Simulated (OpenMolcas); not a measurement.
# Yb³⁺ among point charges: CASSCF and CASPT2 levels and susceptibility

How does a field of 6 point charges split the states of Yb³⁺, and what χT follows?

The numbers are computed with OpenMolcas 26.06 (state-averaged CASSCF and CASPT2, spin-orbit coupling by RASSI with atomic mean-field integrals), except any that are marked as measured or tabulated.

### Step 1. The atom as given

| Property | Result |
| --- | --- |
| Species | Yb³⁺ (ytterbium, Z = 70, 67 electrons) |
| Basis | ANO-RCC-VDZP [7s6p4d2f1g], 68 functions |
| Scalar Hamiltonian | DKH2, point nucleus |
| Inactive shells | 1s 2s 2p 3s 3p 3d 4s 4p 4d 5s 5p |
| Active space | 13 electrons in 7 orbitals (4f) |
| Some configurations of this space | 4f¹³ |
| Orbitals | optimised for the highest spin of each parity, averaged over all roots |

Outer shells as boxes (Hund's rule):

4f13
```
4f [↑↓][↑↓][↑↓][↑↓][↑↓][↑↓][↑ ]
```

The ion sits among 6 point charges of -0.5 e arranged as a tetragonal octahedron (D4h), 2.54 Å from the ion, with the axial distance 2.616 Å.

Each step is its own input file, run in one work folder so that later steps find the files of earlier ones. Labels, J, g values, rates, χT and fits are worked out afterwards by a script from the matrices that RASSI stores. The input lists half of the charges; inversion (Group=XYZ) makes the rest.

### Step 2. One- and two-electron integrals

File a.inp:

```
&GATEWAY
Coord
1

Yb 0.0 0.0 0.0
Basis=ANO-RCC-VDZP
Group=XYZ
NoMove
AngMom=0.0 0.0 0.0
AMFI
XField
3 Angstrom 0
2.540000 0.000000 0.000000 -0.500000
0.000000 2.540000 0.000000 -0.500000
0.000000 0.000000 2.616200 -0.500000
&SEWARD
```

The run is started by

```sh
> OMP_NUM_THREADS=1 MOLCAS_MEM=2252 MOLCAS_PROJECT=a pymolcas a.inp > a.log
```

Output:

```text
Basis set label: YB.ANO-RCC...7S6P4D2F1G.

      Electronic valence basis set:
      ------------------
      Associated Effective Charge  70.000000 au
      Associated Actual Charge     70.000000 au
      Nuclear Model: Point charge

      Shell  nPrim  nBasis  Cartesian Spherical Contaminant
         s      25       7        X
         p      22       6        X
         d      15       4                 X
         f      11       2                 X
         g       4       1                 X
                  Relativistic Douglas-Kroll-Hess integrals:
                    - DKH order of Hamiltonian: 2
                    - DKH order of Properties : 0
                  Atomic mean-field integrals
```

### Step 3. Reference wave functions, doublets of odd parity, 7 roots

File a.inp:

```
&RASSCF
FileOrb=start.orb
Symmetry=2
Spin=2
nActEl=13 0 0
Inactive=15 12
Ras2=0 7
CIRoot=7 7 1
SDav=7
CIMx=300
Iter=120 100
PrWF=0.3
OrbListing=Nothing
MaxOrb=0
>>> COPY $Project.JobIph JOB001
```

The run is started by

```sh
> OMP_NUM_THREADS=1 MOLCAS_MEM=2252 MOLCAS_PROJECT=a pymolcas a.inp > a.log
```

start.orb holds the contracted functions of the basis, ordered by shell, or the orbitals of the step before.

Output, cut to the lines that bear on the results:

```text
[...]
      Number of active orbitals                  7
[...]
      Spin quantum number                      0.5
[...]
      Active orbitals                            0   7
[...]
      Number of CSFs                             7
      Number of root(s) required                 7
[...]
      Convergence after 27 iterations
[...]
      Natural orbitals and occupation numbers for root  1
      sym 2:   1.000000   2.000000   2.000000   2.000000   2.000000   2.000000   2.000000
      Natural orbitals and occupation numbers for root  2
      sym 2:   2.000000   2.000000   2.000000   2.000000   1.000000   2.000000   2.000000
      Natural orbitals and occupation numbers for root  3
      sym 2:   2.000000   2.000000   2.000000   1.000000   2.000000   2.000000   2.000000
::    RASSCF root number  1 Total energy: -14046.88729961
::    RASSCF root number  2 Total energy: -14046.88729961
::    RASSCF root number  3 Total energy: -14046.88708643
::    RASSCF root number  4 Total energy: -14046.88696120
::    RASSCF root number  5 Total energy: -14046.88691422
::    RASSCF root number  6 Total energy: -14046.88691422
::    RASSCF root number  7 Total energy: -14046.88670396
```

### Step 4. RASSI: spin-orbit coupling between the states

File a.inp:

```
&RASSI
NrOfJobIphs=1 7
1 2 3 4 5 6 7
IphNames
JOB001
EJob
SpinOrbit
DIPRint=1.0
SOCoupling=1000.0
Subsets=2
Property=9
'ANGMOM' 1 'ANGMOM' 2 'ANGMOM' 3 'MLTPL  1' 1 'MLTPL  1' 2 'MLTPL  1' 3
'AMFI' 1 'AMFI' 2 'AMFI' 3
SOProperty=3
'ANGMOM' 1 'ANGMOM' 2 'ANGMOM' 3
```

The run is started by

```sh
> OMP_NUM_THREADS=1 MOLCAS_MEM=2252 MOLCAS_PROJECT=a pymolcas a.inp > a.log
```

Output, cut to the lines that bear on the results:

```text
SPIN-FREE ENERGIES:
  (Shifted by EMIN (a.u.) =     -14046.8872996069)
 SF State       Relative EMIN(au)   Rel lowest level(eV)    D:o, cm**(-1)      L_eff
     1             0.0000000000        0.0000000000              0.0000         3.0
     2             0.0000000000        0.0000000000              0.0000         3.0
     3             0.0002131723        0.0058007150             46.7859         3.0
     4             0.0003384020        0.0092083879             74.2707         3.0
     5             0.0003853890        0.0104869694             84.5831         3.0
     6             0.0003853890        0.0104869694             84.5831         3.0
     7             0.0005956478        0.0162084032            130.7296         3.0
     Dipole printing threshold changed to   1.00000000E+00
Eigenvalues of complex Hamiltonian:
   -----------------------------------
  (Shifted by EMIN (a.u.) =     -14046.8872996069)
 SO State       Relative EMIN(au)   Rel lowest level(eV)    D:o, cm**(-1)     J-value
     1            -0.0205590798        0.0000000000              0.0000         1.8
     2            -0.0205590798        0.0000000000              0.0000         1.8
     3            -0.0202906703        0.0073037942             58.9091         3.0
     4            -0.0202906703        0.0073037942             58.9091         3.0
     5            -0.0202784249        0.0076370086             61.5966         3.3
     6            -0.0202784249        0.0076370086             61.5966         3.3
     7            -0.0200689042        0.0133383577            107.5811         2.9
     8            -0.0200689042        0.0133383577            107.5811         2.9
     9             0.0275167169        1.3082090720          10551.4177         1.3
    10             0.0275167169        1.3082090720          10551.4177         1.3
    11             0.0277149172        1.3136023778          10594.9177         2.5
[...]
```

These steps: 2.8 s of run time, 1 thread, shared host.

Spin-free states, with their symmetry labels:

```
state  degeneracy  E (cm-1)  free-ion L (%)
   2E           2         0         F (100)
  2A2           1        47         F (100)
  2B2           1        74         F (100)
   2E           2        85         F (100)
  2B1           1       131         F (100)
```

With spin-orbit coupling:

```csv
E (cm-1),Degeneracy,Label,2S+1,J,abs mJ (%),g
0.0,2,E1/2,2,3.50,7/2 (89),0.51 0.51 6.98
58.9,2,E3/2,2,3.50,3/2 (59),0.36 3.90 3.90
61.6,2,E1/2,2,3.50,1/2 (89),0.12 4.06 4.06
107.6,2,E3/2,2,3.50,5/2 (59),1.92 3.90 3.90
10551,2,E3/2,2,2.50,5/2 (92),1.05 1.05 3.72
10595,2,E1/2,2,2.50,1/2 (100),0.85 2.57 2.57
10632,2,E3/2,2,2.50,3/2 (92),1.05 1.05 2.00
```

Principal g values are given for doublets only; a zero marks a field direction without first-order Zeeman splitting.

Powder χT (cm³ K/mol): 1.58 at 2 K, 1.65 at 5 K, 1.77 at 10 K, 1.99 at 20 K, 2.37 at 50 K, 2.51 at 100 K, 2.55 at 150 K, 2.56 at 200 K, 2.57 at 250 K, 2.57 at 300 K.

Stevens parameters of the J = 7/2 multiplet, 108 cm⁻¹ wide (cm⁻¹): B20 = -1.487e+00, B40 = -4.506e-02, B44 = -2.445e-01, B60 = 5.166e-05, B64 = -1.969e-03.

### Step 5. CASPT2: IPEA 0.25, imaginary shift 0.1 (closed shells correlated: 5s 5p)

File a.inp:

```
>>> COPY JOB001 $Project.JobIph
&CASPT2
Multistate=7 1 2 3 4 5 6 7
NoMult
Frozen=14 9
IPEA=0.25
Imaginary=0.1
MaxIter=60
WThr=0.0 0.3 0.05
PrWF=0.5
NoMix
```

Output:

```text
Orbital specifications:
      -----------------------

      Symmetry species                           1   2
                                                ag  au
      Frozen orbitals                           14   9
      Inactive orbitals                          1   3
      Active orbitals                            0   7
      Secondary orbitals                        21  13
      Deleted orbitals                           0   0
      Number of basis functions                 36  32
Type of calculation                        SS-CASPT2
      Fock operator                              state-specific
      IPEA shift                                 0.25
      Real shift                                 0.00
      Imaginary shift                            0.10
      The input orbitals will be transformed to quasi-canonical
Reference energy:      -14046.8872996069
      E2 (Non-variational):      -0.7809260002
      Shift correction:          -0.0001782336
      E2 (Variational):          -0.7811042338
      Total energy:          -14047.6684038407
      Residual norm:              0.0000008287
      Reference weight:           0.90313
      Contributions to the CASPT2 correlation energy
      Active & Virtual Only:         -0.4691665634
      One Inactive Excited:          -0.1909254409
      Two Inactive Excited:          -0.1208339959
Reference energy:      -14046.8872996069
      E2 (Non-variational):      -0.7809260004
      Shift correction:          -0.0001782336
      E2 (Variational):          -0.7811042341
      Total energy:          -14047.6684038409
      Residual norm:              0.0000008287
      Reference weight:           0.90313
      Contributions to the CASPT2 correlation energy
      Active & Virtual Only:         -0.4691665634
      One Inactive Excited:          -0.1909254412
      Two Inactive Excited:          -0.1208339958
::    CASPT2 Root  1     Total energy: -14047.66840384
::    CASPT2 Root  2     Total energy: -14047.66840384
::    CASPT2 Root  3     Total energy: -14047.66803212
::    CASPT2 Root  4     Total energy: -14047.66767187
::    CASPT2 Root  5     Total energy: -14047.66784311
::    CASPT2 Root  6     Total energy: -14047.66784311
::    CASPT2 Root  7     Total energy: -14047.66737879
```

This run took 1.1 s in all on 1 thread, shared host.

SS-CASPT2: lowest energy less the reference's lowest, -0.7811 hartree; reference weights 0.903.

Spin-free states, with their symmetry labels:

```
state  degeneracy  E (cm-1)  free-ion L (%)
   2E           2         0         F (100)
  2A2           1        82         F (100)
   2E           2       123         F (100)
  2B2           1       161         F (100)
  2B1           1       225         F (100)
```

With spin-orbit coupling:

| E (cm-1) | Degeneracy | Label | 2S+1 | J | abs mJ (%) | g |
| --- | --- | --- | --- | --- | --- | --- |
| 0 | 2 | E1/2 | 2 | 3.50 | 7/2 (90) | 0.44 0.44 7.13 |
| 95 | 2 | E1/2 | 2 | 3.50 | 1/2 (90) | 0.27 4.14 4.14 |
| 110 | 2 | E3/2 | 2 | 3.50 | 3/2 (76) | 1.24 3.38 3.38 |
| 180 | 2 | E3/2 | 2 | 3.50 | 5/2 (76) | 3.38 3.38 3.51 |
| 10570 | 2 | E3/2 | 2 | 2.50 | 5/2 (95) | 0.83 0.83 3.95 |
| 10630 | 2 | E1/2 | 2 | 2.50 | 1/2 (100) | 0.85 2.57 2.57 |
| 10700 | 2 | E3/2 | 2 | 2.50 | 3/2 (95) | 0.83 0.83 2.22 |

Powder χT (cm³ K/mol): 1.62 at 2 K, 1.66 at 5 K, 1.72 at 10 K, 1.84 at 20 K, 2.16 at 50 K, 2.41 at 100 K, 2.50 at 150 K, 2.53 at 200 K, 2.55 at 250 K, 2.56 at 300 K.

### Step 6. The methods side by side

A. CASSCF
B. SS-CASPT2, IPEA 0.25, imaginary shift 0.1 (closed shells correlated: 5s 5p)

```
method  ground state  first state of that spin (cm-1)  first gap with spin-orbit (cm-1)  χT at 300 K
     A            2E                        2A2 46.79                              58.9         2.57
     B            2E                        2A2 81.58                              95.1         2.56
```

### Step 7. Summary of results

| quantity | value |
| --- | --- |
| method | SS-CASPT2, IPEA 0.25, imaginary shift 0.1 (closed shells correlated: 5s 5p) |
| spin-free ground state | 2E, 2-fold in its orbital part |
| first state of the same spin within the active space | 2A2 at 81.6 cm⁻¹ |
| lowest level | 2-fold E1/2, g = 0.44, 0.44, 7.13 |
| next level | 95.1 cm⁻¹ |
| χT at 300 K | 2.56 cm³ K/mol |
| effective moment at 300 K | 4.52 μB |

Cost by method:

```
                                              method  time of its own steps  time with the reference
                                           A. CASSCF                  2.8 s                    2.8 s
B. SS-CASPT2, IPEA 0.25, imaginary shift 0.1, +5s 5p                  1.1 s                    3.9 s
```

Times are of one thread on a shared host.

What this shows: The spin-free ground state (2E) comes to 100 % from free-ion F terms and keeps the highest spin of the shell. This is an electrostatic model: the charges have no orbitals.
